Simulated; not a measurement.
Si2Ru: the effect of functional

Crystal: Si2Ru.

```xyz
3
Lattice="0.0000 2.8222 2.8222 2.8222 0.0000 2.8222 2.8222 2.8222 0.0000" Properties=species:S:1:pos:R:3 pbc="T T T"
Ru    0.0000    0.0000    0.0000
Si    4.2333    4.2333    4.2333
Si    1.4111    1.4111    1.4111
```

The cell comes from a database or a generator and needn't be the stable form of this composition.

The cell isn't the ideal one: volume scaled by 0.98.

Alike in all runs:

* Program: an electronic-structure code
* Task: single point
* Potentials or basis: all-electron LAPW, scalar-relativistic
* Cutoff: 249 eV (chosen from the basis error)
* Basis error allowed: 0.002 eV/atom
* k mesh: 8 × 8 × 8
* Occupations: fermi-dirac, width 0.05 eV
* Spin: no spin polarisation

| functional | pressure (GPa) |
| --- | --- |
| LDA | ? |
| PBEsol | -1.6 |
| r2SCAN | -0.5 |

Question: What does the run with functional LDA give?

Answer: Pressure -4.6 GPa.

Wall-clock times with 3 atoms in the input: LDA single point, 7.8 s; PBEsol single point, 8.8 s; r2SCAN single point, 10 s. They ran on 2 threads of Arm Neoverse N1. This isn't a like-for-like benchmark. The hosts were shared with other jobs. The program was a development build.
